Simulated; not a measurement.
# BiTe: a trial structure relaxed

Where does BiTe go from the start given, structure reported for this formula (P-3m1, No. 164)?

Computed with an electronic-structure code (DFT PBE, scalar-relativistic, plane waves, PAW, unless a step's input says otherwise).

### Step 1. Starting point

It takes space group P-3m1 (No. 164, trigonal). Conventional cell: a = 4.422 Å, b = 4.422 Å, c = 24.050 Å, α = 90.00°, β = 90.00°, γ = 120.00°. Around Bi (site symmetry 3m) lie 6 Te at 3.09 to 3.28 Å. Bi (site symmetry 3m) has 6 Te at 3.07 to 3.21 Å as nearest neighbours. Around Bi (site symmetry 3m) lie 3 Bi at 3.22 Å and 3 Te at 3.45 Å. Around Te (site symmetry 3m) lie 3 Bi at 3.09 Å. Te (site symmetry 3m) is surrounded by 6 Bi at 3.21 to 3.28 Å. Around Te (site symmetry 3m) lie 6 Bi at 3.07 to 3.45 Å.

As a file:

```
CELL_PARAMETERS angstrom
4.42200 0.00000 0.00000
-2.21100 3.82956 0.00000
0.00000 0.00000 24.05000
ATOMIC_POSITIONS crystal
Bi 0.00000 0.00000 0.12520
Bi 0.00000 0.00000 0.87480
Bi 0.33333 0.66667 0.29220
Bi 0.66667 0.33333 0.70780
Bi 0.66667 0.33333 0.45930
Bi 0.33333 0.66667 0.54070
Te 0.33333 0.66667 0.05300
Te 0.66667 0.33333 0.94700
Te 0.66667 0.33333 0.21110
Te 0.33333 0.66667 0.78890
Te 0.00000 0.00000 0.36310
Te 0.00000 0.00000 0.63690
```

### Step 2. Quick check of gap, pressure and forces

Input file input.yaml:

```yaml
crystal:
  lattice:
    - [4.4219981227, 0.0, 0.0]
    - [-2.2109990613, 3.8295627097, 0.0]
    - [0.0, 0.0, 24.05]
  atoms:
    - { symbol: Bi, position: [0.0, 0.0, 0.1252] }
    - { symbol: Bi, position: [0.0, 0.0, 0.8748] }
    - { symbol: Bi, position: [0.3333333333, 0.6666666667, 0.2922] }
    - { symbol: Bi, position: [0.6666666667, 0.3333333333, 0.7078] }
    - { symbol: Bi, position: [0.6666666667, 0.3333333333, 0.4593] }
    - { symbol: Bi, position: [0.3333333333, 0.6666666667, 0.5407] }
    - { symbol: Te, position: [0.3333333333, 0.6666666667, 0.053] }
    - { symbol: Te, position: [0.6666666667, 0.3333333333, 0.947] }
    - { symbol: Te, position: [0.6666666667, 0.3333333333, 0.2111] }
    - { symbol: Te, position: [0.3333333333, 0.6666666667, 0.7889] }
    - { symbol: Te, position: [0.0, 0.0, 0.3631] }
    - { symbol: Te, position: [0.0, 0.0, 0.6369] }
basis:
  ecutwfc: 420
kpoints:
  mp_grid: { grid: [6, 6, 1] }
hamiltonian:
  xc: pbe
scf:
  occupations: { method: gaussian, width: 0.1 }
  lower_state_search: "off"
output:
  forces: true
  stress: true
  eigenvalues: true
```

The run is started by

```sh
dft run input.yaml --threads 4 --pin off --max-ram 10240MiB --backend cpu --events-out ev --progress --plain --runs-dir out
```

Output, cut to the lines that bear on the results:

```text
[...]
SCF converged after 11 iterations
Free energy (F): -116261.158630 eV
[...]
E sigma→0 (E₀):  -116261.158320 eV
Entropy (-TS):   -0.000619 eV (-0.052 meV/atom)
Fermi energy:    9.709214 eV
[...]
--- Forces (eV/Å), atoms counted from 1 ---
  atom   1  Bi    -0.00000000     0.00000000     0.00877846
  atom   2  Bi    -0.00000000    -0.00000000    -0.00877846
  atom   3  Bi     0.00000000    -0.00000000    -0.13892098
  atom   4  Bi    -0.00000000     0.00000000     0.13892098
  atom   5  Bi    -0.00000000    -0.00000000     1.23696144
  atom   6  Bi     0.00000000     0.00000000    -1.23696144
  atom   7  Te    -0.00000000    -0.00000000     0.09474621
  atom   8  Te     0.00000000     0.00000000    -0.09474621
[...]
--- Stress (GPa, compression-positive) ---
        1.816071       0.000000       0.000000
        0.000000       1.816071       0.000000
        0.000000       0.000000       1.109403
  P = ⅓ Tr σ = 1.5805 GPa (15.805 kbar)
--- Band table (eV; the first three rows and the last of 7) ---
[...]
```

Run time: 6 s. Hardware: 4 threads of Arm Neoverse V1, shared host; peak memory 1.3 GiB.

From the probe: pressure 1.6 GPa, largest force 1.24 eV/Å, gap on this mesh 0.28 eV. With stress or forces this large, a rough relaxation on a coarse mesh goes ahead of the careful one.

### Step 3. Coarse relaxation

input.yaml, as its differences from that of step 2:

```diff
@@ -31 +31,6 @@
   eigenvalues: true
+relax:
+  adjacent_minimum: "off"
+  f_tol: 0.04
+  max_steps: 70
+  cell: { stress_tol: 0.4 }
```

The run is started by

```sh
dft run input.yaml --threads 4 --pin off --max-ram 10240MiB --backend cpu --events-out ev --progress --plain --runs-dir out
```

Output:

```text
Warning: RAYON_NUM_THREADS=4 ignored (pool sized by the plan → 4); use --threads N
Engine: dft, aarch64-unknown-linux-gnu
Pseudopotentials: kind: paw
Pseudopotential: Bi, paw, valence charge 15, recommended cutoff 420 eV (normal), Bi.paw
Pseudopotential: Te, paw, valence charge 16, recommended cutoff 420 eV (normal), Te.paw
Functional definition: PBE
  parameter kappa = 0.804
  parameter beta = 0.06672455060314922
  exchange = pbe_x(kappa = kappa, mu = beta*pi^2/3)
  correlation = pbe_c(beta = beta)
Crystal: 12 atoms, lattice volume = 407.270 Å³
Basis set: ecut = 420 eV, 8019 PW (Γ), exchange–correlation on 60×60×324 points (8 copies of the dense FFT grid, shifted against one another)
Bands: 112, of which v1, the nominal top of the filled ones, is band 93 counted from 1 (92 counted from 0)
Symmetry: 12 space group operations
Space group: P-3m1 (ITA 164), of the structure as read, at distance tolerance 7.4e-5 Å
k-points: 7 of 36
Non-local potential: Bi, projectors of the file, l = 0: 2, l = 1: 2, l = 2: 2, l = 3: 2
Non-local potential: Te, projectors of the file, l = 0: 2, l = 1: 2, l = 2: 2, l = 3: 2
PAW form: soft (Blöchl's): semilocal exchange-correlation on the pseudo side does not see the compensation charge
PAW one-centre angular grid: Bi, 590 points (default); XC on 64 Gauss nodes
PAW one-centre angular grid: Te, 590 points (default); XC on 64 Gauss nodes
Initial density: superposition of atomic densities (neutral atoms: chi_scale 0, normalization atom), corrected by the library's trained network
Initial wavefunctions: pseudopotential atomic-orbital guess
Functional: x = pbe(κ = 0.804, μ = 0.2195149727645171), c = pbe(β = 0.06672455060314922)
SCF iter   1: F=—  HF=-116261.198322 eV  |F-HF|=—  |Δ(HF+E_count)|=         —  Δρ=1.90e-3  dr2=7.50e-1  ethr=1.77e-3  ⟨swp⟩=8.1  Hψ=3269  notcnv=0  defer=1
preconditioner: auto → Resta (q_TF=auto, 2.394 Å⁻¹)  ε∞=4.2  [insulator: Δε(μ)=0.483 eV  Ē_g=8.355 eV  σ=0.100 eV  W_gap=1.00  n_scr=96 (ndim 8)  ℏωp=14.9 eV  f_vac=0.011  D(μ)=0.00/eV (n_scr^D=0)  ε∞_Penn≈4.2]
SCF iter   2: F=—  HF=-116261.340329 eV  |F-HF|=—  |Δ(HF+E_count)|=   1.42e-1  Δρ=4.93e-3  dr2=6.47e0  ethr=4.03e-4  ⟨swp⟩=1.9  Hψ=927  notcnv=0  defer=60  recentre
preconditioner: auto → LDOS  [insulator: Δε(μ)=0.287 eV  Ē_g=8.367 eV  σ=0.100 eV  W_gap=0.62  n_scr=96 (ndim 8)  ℏωp=14.9 eV  f_vac=0.011  D(μ)=1.09/eV (n_scr^D=4)  ε∞_Penn≈4.2  β→1.0]
SCF iter   3: F=—  HF=-116261.172614 eV  |F-HF|=—  |Δ(HF+E_count)|=   1.68e-1  Δρ=1.24e-3  dr2=3.59e-1  ethr=4.03e-4  ⟨swp⟩=2.3  Hψ=863  notcnv=0  defer=60
SCF iter   4: F=—  HF=-116261.158726 eV  |F-HF|=—  |Δ(HF+E_count)|=   1.39e-2  Δρ=5.03e-4  dr2=1.28e-2  ethr=1.93e-4  ⟨swp⟩=1.7  Hψ=922  notcnv=0  defer=1
SCF iter   5: F=—  HF=-116261.158171 eV  |F-HF|=—  |Δ(HF+E_count)|=   5.55e-4  Δρ=2.36e-4  dr2=5.50e-4  ethr=6.90e-6  ⟨swp⟩=2.0  Hψ=791  notcnv=0  defer=1
SCF iter   6: F=—  HF=-116261.158160 eV  |F-HF|=—  |Δ(HF+E_count)|=   1.10e-5  Δρ=1.41e-4  dr2=2.58e-4  ethr=2.96e-7  ⟨swp⟩=2.0  Hψ=1031  notcnv=0  defer=1
SCF iter   7: F=—  HF=-116261.158180 eV  |F-HF|=—  |Δ(HF+E_count)|=   2.06e-5  Δρ=4.28e-5  dr2=2.70e-5  ethr=1.39e-7  ⟨swp⟩=2.7  Hψ=1060  notcnv=0  defer=1
SCF iter   8: F=—  HF=-116261.158629 eV  |F-HF|=—  |Δ(HF+E_count)|=   4.48e-4  Δρ=2.00e-5  dr2=6.20e-6  ethr=1.45e-8  ⟨swp⟩=2.0  Hψ=776  notcnv=0  defer=1
SCF iter   9: F=—  HF=-116261.158630 eV  |F-HF|=—  |Δ(HF+E_count)|=   1.19e-6  Δρ=5.95e-6  dr2=2.49e-6  ethr=3.33e-9  ⟨swp⟩=2.0  Hψ=849  notcnv=0  defer=1
SCF iter  10: F=—  HF=-116261.158630 eV  |F-HF|=—  |Δ(HF+E_count)|=   7.76e-8  Δρ=3.11e-6  dr2=4.89e-7  ethr=1.34e-9  ⟨swp⟩=1.1  Hψ=704  notcnv=0  defer=1
SCF iter  11: F=-116261.158630 eV  HF=-116261.158630 eV  |F-HF|=1.11e-8  |Δ(HF+E_count)|=   1.42e-8  Δρ=7.00e-7  dr2=1.27e-8  ethr=5.38e-11  ⟨swp⟩=11.1  Hψ=4067  notcnv=0
SCF 1 converged in 11 iterations: F = -116261.158630 eV  dr2 = 1.27e-8
relax step   1: F+E_penalty+E_count = -116261.15862978 eV  Δ(F+E_penalty+E_count) = +0.000e0 eV  max|allowed force component| = 1.237e0 eV/Å  Δτ_max = 0.0000 Å  P = +1.581 GPa  Ω = 407.270 Å³  (11 SCF iters, dr2 threshold 1.00e-7 eV, accepted)
[... 15 lines left out ...]
relax step   2: F+E_penalty+E_count = -116261.38809841 eV  Δ(F+E_penalty+E_count) = -2.295e-1 eV  max|allowed force component| = 5.134e-1 eV/Å  Δτ_max = 0.1949 Å  P = +0.034 GPa  Ω = 423.631 Å³  energy of the carried Pulay correction = -2.849e-3 eV  (8 SCF iters, dr2 threshold 1.20e-6 eV, accepted)
[... 12 lines left out ...]
relax step   3: F+E_penalty+E_count = -116261.46053896 eV  Δ(F+E_penalty+E_count) = -7.244e-2 eV  max|allowed force component| = 1.489e-1 eV/Å  Δτ_max = 0.0623 Å  P = +0.072 GPa  Ω = 424.362 Å³  energy of the carried Pulay correction = -2.973e-3 eV  (7 SCF iters, dr2 threshold 1.20e-6 eV, accepted)
[... 13 lines left out ...]
relax step   4: F+E_penalty+E_count = -116261.48108543 eV  Δ(F+E_penalty+E_count) = -2.055e-2 eV  max|allowed force component| = 9.111e-2 eV/Å  Δτ_max = 0.0734 Å  P = +0.016 GPa  Ω = 428.430 Å³  energy of the carried Pulay correction = -3.663e-3 eV  (7 SCF iters, dr2 threshold 1.20e-6 eV, accepted)
[... 12 lines left out ...]
relax step   5: F+E_penalty+E_count = -116261.48582918 eV  Δ(F+E_penalty+E_count) = -4.744e-3 eV  max|allowed force component| = 2.097e-2 eV/Å  Δτ_max = 0.0344 Å  P = +0.029 GPa  Ω = 430.580 Å³  energy of the carried Pulay correction = -4.025e-3 eV  (7 SCF iters, dr2 threshold 5.19e-7 eV, accepted)
[... 12 lines left out ...]
relax step   6: F+E_penalty+E_count = -116261.48954139 eV  Δ(F+E_penalty+E_count) = -3.712e-3 eV  max|allowed force component| = 2.094e-2 eV/Å  Δτ_max = 0.0000 Å  P = +0.025 GPa  Ω = 430.580 Å³  stress off target by 7.23e-2 GPa  SCF on the basis re-selected at this cell (its energy is not comparable with the rows above)  (7 SCF iters)
basis re-selected at this cell: Δ(F+E_penalty+E_count) = -3.712e-3 eV, ΔP = -0.005 GPa vs the last step (what re-selecting the basis moved, of the pressure what is left beyond the Pulay correction that the steps carried, after the strain that the cell walked since its last selection, with what the two solves' SCF thresholds leave and, on support functions, any second-order correction that the steps lacked; it is no measure of the basis error at this ecutwfc). The dense FFT grid was sized anew with the basis: this SCF ran on 32×32×180 points, the steps before it on 30×30×162, so part of this shift can come from that change (see relax.cell in the input reference). This SCF's stress stands 7.23e-2 GPa from its target on what of the cell is left free (relax.cell.stress_tol is 4.00e-1 GPa) and its largest allowed force component is 2.09e-2 eV/Å (relax.f_tol is 4.00e-2 eV/Å): within both
SCF converged after 7 iterations
Free energy (F): -116261.489541 eV
Harris-Foulkes:  -116261.489541 eV  (|F-HF|=6.87e-9)
Internal energy: -116261.487835 eV  (E = F + TS)
E sigma→0 (E₀):  -116261.488688 eV
Entropy (-TS):   -0.001707 eV (-0.142 meV/atom)
Fermi energy:    8.780570 eV
--- Per-component energies (eV) ---
  E_band       = -2324.835906
  E_kinetic    = 2887.274901
  E_local      = -17581.738920  (includes V_loc(G=0)·N_el)
  E_nonlocal   = 1501.559850
  E_hartree    = 8175.439522
  E_xc         = -1651.986207
  E_vxc        = -1487.487643  (∫ρ·V_xc dr)
  E_paw        = -91951.356455  (= ΣΔE_a)
  E_vpaw       = -3995.318697  (= ΣTr[D̂ρ^β])
  E_aug_tail   = -0.003825  (compensation charges beyond the density's cutoff)
  E_ewald      = -17640.676701
  E_smearing   = -0.001707  (= −TS)
  E_closure    = 0.000000  (closes the sum)
  Σ components = -116261.489541   (vs F -116261.489541, Δ=0.00e0)
--- Forces (eV/Å), atoms counted from 1 ---
  atom   1  Bi     0.00000000     0.00000000    -0.01403933
  atom   2  Bi    -0.00000000    -0.00000000     0.01403933
  atom   3  Bi    -0.00000000    -0.00000000    -0.02094337
  atom   4  Bi     0.00000000     0.00000000     0.02094337
  atom   5  Bi    -0.00000000    -0.00000000    -0.01939313
  atom   6  Bi     0.00000000     0.00000000     0.01939313
  atom   7  Te    -0.00000000    -0.00000000     0.01649503
  atom   8  Te     0.00000000     0.00000000    -0.01649503
  atom   9  Te    -0.00000000    -0.00000000     0.01106211
  atom  10  Te     0.00000000     0.00000000    -0.01106211
  atom  11  Te     0.00000000     0.00000000     0.01750608
  atom  12  Te    -0.00000000    -0.00000000    -0.01750608
  max |Σ_I F_I| component: 2.18e-17 eV/Å
--- Stress (GPa, compression-positive) ---
        0.000689      -0.000000       0.000000
       -0.000000       0.000689      -0.000000
        0.000000      -0.000000       0.072278
  P = ⅓ Tr σ = 0.0246 GPa (0.246 kbar)
--- Band table (eV; the first three rows and the last of 7) ---
  k-point 0: bands = ["-28.1035", "-28.1035", "-28.1035", "-28.1035", "-28.1013", "-28.1013", "-28.1010", "-28.1010", "-28.1010", "-28.1010", "-28.0598", "-28.0598", "-28.0591", "-28.0591", "-28.0509", "-28.0509", "-28.0487", "-28.0487", "-28.0463", "-28.0457", "-27.9100", "-27.9100", "-27.9049", "-27.9049", "-27.9049", "-27.9049", "-27.8808", "-27.8808", "-27.8808", "-27.8808", "-14.6256", "-14.6256", "-14.6256", "-14.6256", "-14.6130", "-14.6130", "-14.6130", "-14.6130", "-14.6125", "-14.6125", "-14.6116", "-14.6116", "-14.6116", "-14.6116", "-14.6039", "-14.6039", "-14.6015", "-14.6015", "-14.6015", "-14.6015", "-13.8265", "-13.8265", "-13.7063", "-13.7063", "-13.7033", "-13.5674", "-13.5508", "-13.5508", "-13.4617", "-13.4617", "-4.4618", "-4.4067", "-4.0507", "-3.9073", "-3.3761", "-2.4029", "-2.3442", "-0.8125", "-0.7444", "0.2552", "0.2856", "0.8200", "6.1690", "6.5179", "6.5263", "6.7184", "6.7184", "6.7498", "6.7498", "6.8909", "6.8909", "6.9408", "6.9906", "6.9906", "7.0882", "7.4335", "7.4335", "7.5401", "7.5401", "8.2056", "8.3879", "8.3879", "8.6037", "8.8705", "9.3227", "9.3227", "9.3934", "9.3934", "9.4894", "9.9391", "10.2995", "10.3017", "10.3017", "10.3622", "10.3622", "10.5486", "11.1633", "11.1633", "13.4994", "13.5319", "14.1180", "14.1572"]
[... 3 lines left out ...]
--- Relaxed structure (5 steps of the walk, 5 accepted, 1 SCFs on fresh bases) ---
  F+E_penalty+E_count = -116261.48954139 eV   max|allowed force component| = 2.094e-2 eV/Å   (the final SCF, on the basis selected at the relaxed cell)
  cell:  # Å, volume = 430.5804 Å³
    - [4.492373373811009, -2.932712487266866e-11, 4.748960200266796e-33]
    - [-2.246186686880107, 3.890509465019804, 1.3402348966825754e-33]
    - [2.5828254478776006e-32, 2.332874598082994e-32, 24.636099973220233]
  atoms:
    - { symbol: Bi, position: [9.263112134126186e-35, 2.009898545662615e-34, 0.12673924427495117] }
    - { symbol: Bi, position: [6.141404148950256e-35, -2.243891947143484e-34, 0.8732607557250487] }
    - { symbol: Bi, position: [0.3333333333333332, 0.6666666666666666, 0.2911155418187518] }
    - { symbol: Bi, position: [0.6666666666666666, 0.33333333333333326, 0.7088844581812481] }
    - { symbol: Bi, position: [0.6666666666666666, 0.33333333333333326, 0.4662318812098468] }
    - { symbol: Bi, position: [0.3333333333333332, 0.6666666666666666, 0.533768118790153] }
    - { symbol: Te, position: [0.3333333333333332, 0.6666666666666666, 0.05780353347515651] }
    - { symbol: Te, position: [0.6666666666666666, 0.33333333333333326, 0.9421964665248432] }
    - { symbol: Te, position: [0.6666666666666666, 0.33333333333333326, 0.20948406677619644] }
    - { symbol: Te, position: [0.3333333333333332, 0.6666666666666666, 0.7905159332238035] }
    - { symbol: Te, position: [9.990316390158552e-34, 6.200825139626264e-34, 0.36075752260447347] }
    - { symbol: Te, position: [-6.530313140930331e-34, -4.1926728133586705e-34, 0.6392424773955264] }
```

Run time: 41 s. Hardware: 4 threads of Arm Neoverse V1, shared host; peak memory 1.4 GiB.

The steps of the relaxation:

| step | energy from step 1 (eV/cell) | largest force component (eV/Å) | pressure (GPa) | volume (Å³) |
| --- | --- | --- | --- | --- |
| 1 | 0.0000 | 1.2370 | 1.58 | 407.27 |
| 2 | -0.2295 | 0.5134 | 0.03 | 423.63 |
| 3 | -0.3019 | 0.1489 | 0.07 | 424.36 |
| 4 | -0.3225 | 0.0911 | 0.02 | 428.43 |
| 5 | -0.3272 | 0.0210 | 0.03 | 430.58 |
| 6 | -0.3309 | 0.0209 | 0.02 | 430.58 |

Step 1 is the start. Step 6 repeats the geometry before it on a plane-wave basis chosen anew for that cell, so its energy need not be comparable with the rows above.

|  | before | after | change |
| --- | --- | --- | --- |
| a (Å) | 4.422 | 4.492 | +1.6 % |
| b (Å) | 4.422 | 4.492 | +1.6 % |
| c (Å) | 24.050 | 24.636 | +2.4 % |
| volume (Å³/atom) | 33.94 | 35.88 | +5.7 % |
| shortest distance (Å) | 3.070 | 3.081 | +0.4 % |
| space group (0.01 Å) | P-3m1 | P-3m1 | same |

The run keeps the 12 symmetry operations of the start, so it could not have lowered the symmetry.

(Continued in part 2 of 4.)
